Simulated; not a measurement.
# CH₃ClS₂W: trial inputs and their diagnosis

3 inputs were typed for CH₃ClS₂W. Each is run as it stands; the log then has to tell whether the result can be used.

Program: an electronic-structure code, Gaussian basis. Level of theory: the settings change from run to run. These are calculated values, not measurements.

## Step 1: The molecule

An earlier PBE0-D4 in a triple-zeta def2 set relaxation fixed the geometry. W takes a core potential in def2 sets; no spin-orbit term is included.

SMILES `[CH3][W](=[S])(=[S])[Cl]`, 8 atoms, charge 0, spin multiplicity 1.

Atoms are counted from 1 here; the program's logs count them from 0.

Bond lengths: C1–W2 2.089 Å, C1–H6 1.095 Å, C1–H7 1.091 Å, C1–H8 1.095 Å, W2–S3 2.113 Å, W2–S4 2.113 Å, W2–Cl5 2.250 Å. Angles: W2–C1–H6 108.0°, W2–C1–H7 112.9°, W2–C1–H8 108.0°, H6–C1–H7 108.9°, H6–C1–H8 110.1°, H7–C1–H8 108.9°, C1–W2–S3 104.3°, C1–W2–S4 104.3°, C1–W2–Cl5 110.1°, S3–W2–S4 110.0°, S3–W2–Cl5 113.6°, S4–W2–Cl5 113.6°.

## Step 2: Attempt 1

File in.yaml:

```yaml
crystal:
  periodic: [false, false, false]
  atoms:
    - {symbol: C, position_ang: [-1.085939, -0.399844, 0.787005]}
    - {symbol: W, position_ang: [0.919731, 0.142376, -0.603695]}
    - {symbol: S, position_ang: [2.349696, -0.911943, 0.483762]}
    - {symbol: S, position_ang: [0.406909, -0.751053, -2.310472]}
    - {symbol: Cl, position_ang: [1.181672, 2.315322, -0.593286]}
    - {symbol: H, position_ang: [-0.634416, 0.122457, 1.587164]}
    - {symbol: H, position_ang: [-1.176327, -1.276881, 0.968649]}
    - {symbol: H, position_ang: [-1.799926, 0.414377, 0.199887]}
basis:
  gaussian: {orbitals: x2c-TZVPPall}
magnetization: {spin_polarized: true, initial_magnetization: 2}
hamiltonian: {xc: {name: PBE}, dispersion: d4}
relax: {f_tol: 0.0001, max_steps: 3}
output: {forces: true}
```

Run with:

```bash
dft run in.yaml --threads 4 --pin off --events-out ev --progress --plain --max-ram 10444MiB
```

Output:

```text
Functional definition: PBE
  name "PBE"
  cite "Perdew, Burke & Ernzerhof, Phys. Rev. Lett. 77, 3865 (1996) doi:10.1103/PhysRevLett.77.3865"
  parent pbe
  parameter kappa = 0.804
  parameter beta = 0.06672455060314922
  exchange = pbe_x(kappa = kappa, mu = beta*pi^2/3)
  correlation = pbe_c(beta = beta)
2029 factors; their error is unknown
mean field evaluation 1: about -474694.0839 eV, gradient 5.6e1 eV
mean field evaluation 2: about -474591.5947 eV, gradient 1.1e2 eV
mean field evaluation 4: about -474704.6216 eV, gradient 2.7e1 eV
mean field evaluation 8: about -474708.4738 eV, gradient 9.6e0 eV
mean field evaluation 16: about -474708.9174 eV, gradient 4.2e0 eV
mean field evaluation 32: about -474707.4773 eV, gradient 6.3e0 eV
mean field evaluation 64: about -474709.0066 eV, gradient 1.7e0 eV
mean field evaluation 96: about -474707.7524 eV, gradient 4.7e-1 eV
mean field -474709.02773203 eV, -17445.2349998164 hartree, gradient 2.1e-5 eV, S^2 2.004962; 10 other end points of the search recorded, 0 dependent functions left out
the calculation of the forces begins
reference -474709.02778737 eV, -17445.2350018501 hartree; 67, 65 occupied and 229, 231 virtual orbitals, 2029 factors
relax step   1: F+E_penalty+E_count = -474709.34246895 eV  Δ(F+E_penalty+E_count) = +0.000e0 eV  max|allowed force component| = 1.378e1 eV/Å  Δτ_max = 0.0000 Å  (437 SCF iters, accepted)
these checks for a lower state are left out or cut short: starts, cluster_reference, orbital_swaps, neighbouring_geometries, increment
2029 factors; their error is unknown
mean field evaluation 128: about -474711.6539 eV, gradient 2.1e-5 eV
mean field -474711.65394395 eV, -17445.3315113242 hartree, gradient 1.4e-5 eV, S^2 2.007907; 1 other end points of the search recorded, 0 dependent functions left out
the calculation of the forces begins
reference -474711.65400041 eV, -17445.3315133993 hartree; 67, 65 occupied and 229, 231 virtual orbitals, 2029 factors
relax step   2: F+E_penalty+E_count = -474711.95513889 eV  Δ(F+E_penalty+E_count) = -2.613e0 eV  max|allowed force component| = 3.207e0 eV/Å  Δτ_max = 0.1947 Å  (86 SCF iters, accepted)
these checks for a lower state are left out or cut short: starts, cluster_reference, orbital_swaps, neighbouring_geometries, increment
2029 factors; their error is unknown
mean field -474711.81402355 eV, -17445.3373941410 hartree, gradient 7.8e-6 eV, S^2 2.007590; 0 other end points of the search recorded, 0 dependent functions left out
the calculation of the forces begins
reference -474711.81407972 eV, -17445.3373962052 hartree; 67, 65 occupied and 229, 231 virtual orbitals, 2029 factors
relax step   3: F+E_penalty+E_count = -474712.12319534 eV  Δ(F+E_penalty+E_count) = -1.681e-1 eV  max|allowed force component| = 2.023e0 eV/Å  Δτ_max = 0.1739 Å  (81 SCF iters, accepted)
Error: geometry relaxation did not converge after 3 steps: max|allowed force component| = 2.02e0 eV/Å (threshold 1.0e-4). Raise `relax.max_steps` over both its present limit and 3, loosen `relax.f_tol`, or start from a geometry closer to equilibrium. Where this run's directory can be resumed (`checkpoint.write`), a resume goes on for up to `relax.max_steps` more
```

Run time: 83 s. Hardware: 4 threads of Arm Neoverse V2, shared host; peak memory 1.6 GiB.

**Diagnosis.** It stopped unconverged. The relaxation is allowed too few steps for its threshold. The start was also shaken off the relaxed geometry, so there is far to go. It also asks for charge 0 and multiplicity 3, another species or state than the molecule above. Its coordinates are also moved off the relaxed structure. Cure: raise relax.max_steps, and set charge and spin to those of the species named.

## Step 3: Attempt 2

File in.yaml:

```yaml
crystal:
  periodic: [false, false, false]
  atoms:
    - {symbol: C, position_ang: [-1.009495, -0.277863, 0.613239]}
    - {symbol: W, position_ang: [0.848971, 0.235953, -0.493192]}
    - {symbol: S, position_ang: [2.206616, -0.780275, 0.447092]}
    - {symbol: S, position_ang: [0.319068, -0.731469, -2.381716]}
    - {symbol: Cl, position_ang: [1.056482, 2.374637, -0.646730]}
    - {symbol: H, position_ang: [-0.651698, 0.206311, 1.551790]}
    - {symbol: H, position_ang: [-1.170532, -1.327390, 0.858207]}
    - {symbol: H, position_ang: [-1.748250, 0.334075, 0.263052]}
basis:
  gaussian: {orbitals: def2-TZVP}
total_charge: -1
magnetization: {spin_polarized: true, initial_magnetization: 1}
hamiltonian: {xc: {name: B3LYP-D3}}
accuracy: high
output: {forces: true}
```

The command is unchanged.

Output:

```text
Error: YAML parse error: error: line 16 column 19: hamiltonian.xc: no functional is named "B3LYP-D3"; the names, which are not case-sensitive, are SVWN5, SPW92, PBE, PBE0, PBEsol, revPBE, revPBE0, RPBE, rPW86-PBE, HSE06, wPBEh, LC-wPBE, HISS, HF, BLYP, B3LYP, B3LYP5, BHLYP, CAM-B3LYP, r2SCAN, r2SCANh, r2SCAN0, r2SCAN50, B97, wB97, wB97X, wB97X-V, B97M-V, wB97M-V, B2PLYP, B2GP-PLYP, PBE0-DH, PBE-QIDH
  --> <input>:16:19
   |
14 | total_charge: -1
15 | magnetization: {spin_polarized: true, initial_magnetization: 1}
16 | hamiltonian: {xc: {name: B3LYP-D3}}
   |                   ^ hamiltonian.xc: no functional is named "B3LYP-D3"; the names, which are not case-sensitive, are SVWN5, SPW92, PBE, PBE0, PBEsol, revPBE, revPBE0, RPBE, rPW86-PBE, HSE06, wPBEh, LC-wPBE, HISS, HF, BLYP, B3LYP, B3LYP5, BHLYP, CAM-B3LYP, r2SCAN, r2SCANh, r2SCAN0, r2SCAN50, B97, wB97, wB97X, wB97X-V, B97M-V, wB97M-V, B2PLYP, B2GP-PLYP, PBE0-DH, PBE-QIDH
17 | accuracy: high
18 | output: {forces: true}
   |
```

It took 0.05 s on 4 threads of Arm Neoverse V2, shared host.

What is wrong: Refused before any calculation. The method's name isn't one that the program takes here. It also asks for charge -1 and multiplicity 2, another species or state than the molecule above. Its coordinates are also moved off the relaxed structure. To mend it, name a functional that the program knows, and set charge and spin to those of the species named.

## Step 4: Attempt 3

File in.yaml:

```yaml
crystal:
  periodic: [false, false, false]
  atoms:
    - {symbol: C, position_ang: [-0.630293, -0.061202, 0.871202]}
    - {symbol: W, position_ang: [0.893952, 0.093402, -0.427926]}
    - {symbol: S, position_ang: [2.449355, -1.018954, 0.618520]}
    - {symbol: S, position_ang: [0.584875, -0.649405, -2.139810]}
    - {symbol: Cl, position_ang: [1.087305, 2.335952, -0.480186]}
    - {symbol: H, position_ang: [-0.816834, 0.147484, 1.713319]}
    - {symbol: H, position_ang: [-0.907285, -1.077544, 0.796498]}
    - {symbol: H, position_ang: [-1.681217, 0.409238, 0.267048]}
basis:
  gaussian: {orbitals: def2-TZVPD}
hamiltonian: {xc: {name: HF}}
correlation: {active_space: {window: {electrons: 6, orbitals: 2}}}
```

The command is unchanged.

Output:

```text
Functional definition: HF
  name "HF"
  cite "Fock, Z. Phys. 61, 126 (1930) doi:10.1007/BF01340294"
  parent pbe
  exchange = exact_x
  correlation = 0
1656 factors; integrals over basis functions are off by at most 1.1e-3 eV
mean field evaluation 1: about -37018.9462 eV, gradient 4.5e1 eV
mean field evaluation 2: about -37019.3045 eV, gradient 4.5e1 eV
mean field evaluation 4: about -37024.0607 eV, gradient 8.7e0 eV
mean field evaluation 8: about -37024.2839 eV, gradient 1.0e0 eV
mean field evaluation 16: about -37024.2888 eV, gradient 2.9e-6 eV
mean field -37024.28884320 eV, -1360.6175190234 hartree, gradient 3.2e-6 eV, S^2 0.000000; 0 other end points of the search recorded, 0 dependent functions left out
reference -37024.28884320 eV, -1360.6175190234 hartree; 36, 36 occupied and 209, 209 virtual orbitals, 1656 factors
Error: 6 electrons in 2 orbitals form no window around the highest filled level of the reference
```

It took 3.2 s on 4 threads of Arm Neoverse V2, shared host; peak memory 0.75 GiB.

Diagnosis: It ended in an error. The active space doesn't fit the electrons. Its coordinates are also moved off the relaxed structure. Fix: choose a window whose electrons and orbitals fit the reference.

## Step 5: Summary

| attempt | level | ended | cause | time |
| --- | --- | --- | --- | --- |
| 1 | PBE/x2c-TZVPPall | not converged | the relaxation is allowed too few steps for its threshold | 83 s |
| 2 | B3LYP-D3/def2-TZVP | refused | the method's name isn't one that the program takes here | 0.05 s |
| 3 | HF/def2-TZVPD | stopped by an error | the active space doesn't fit the electrons | 3.2 s |

In words: 1 not converged, 1 refused, 1 stopped by an error. A refusal costs next to no computing time.
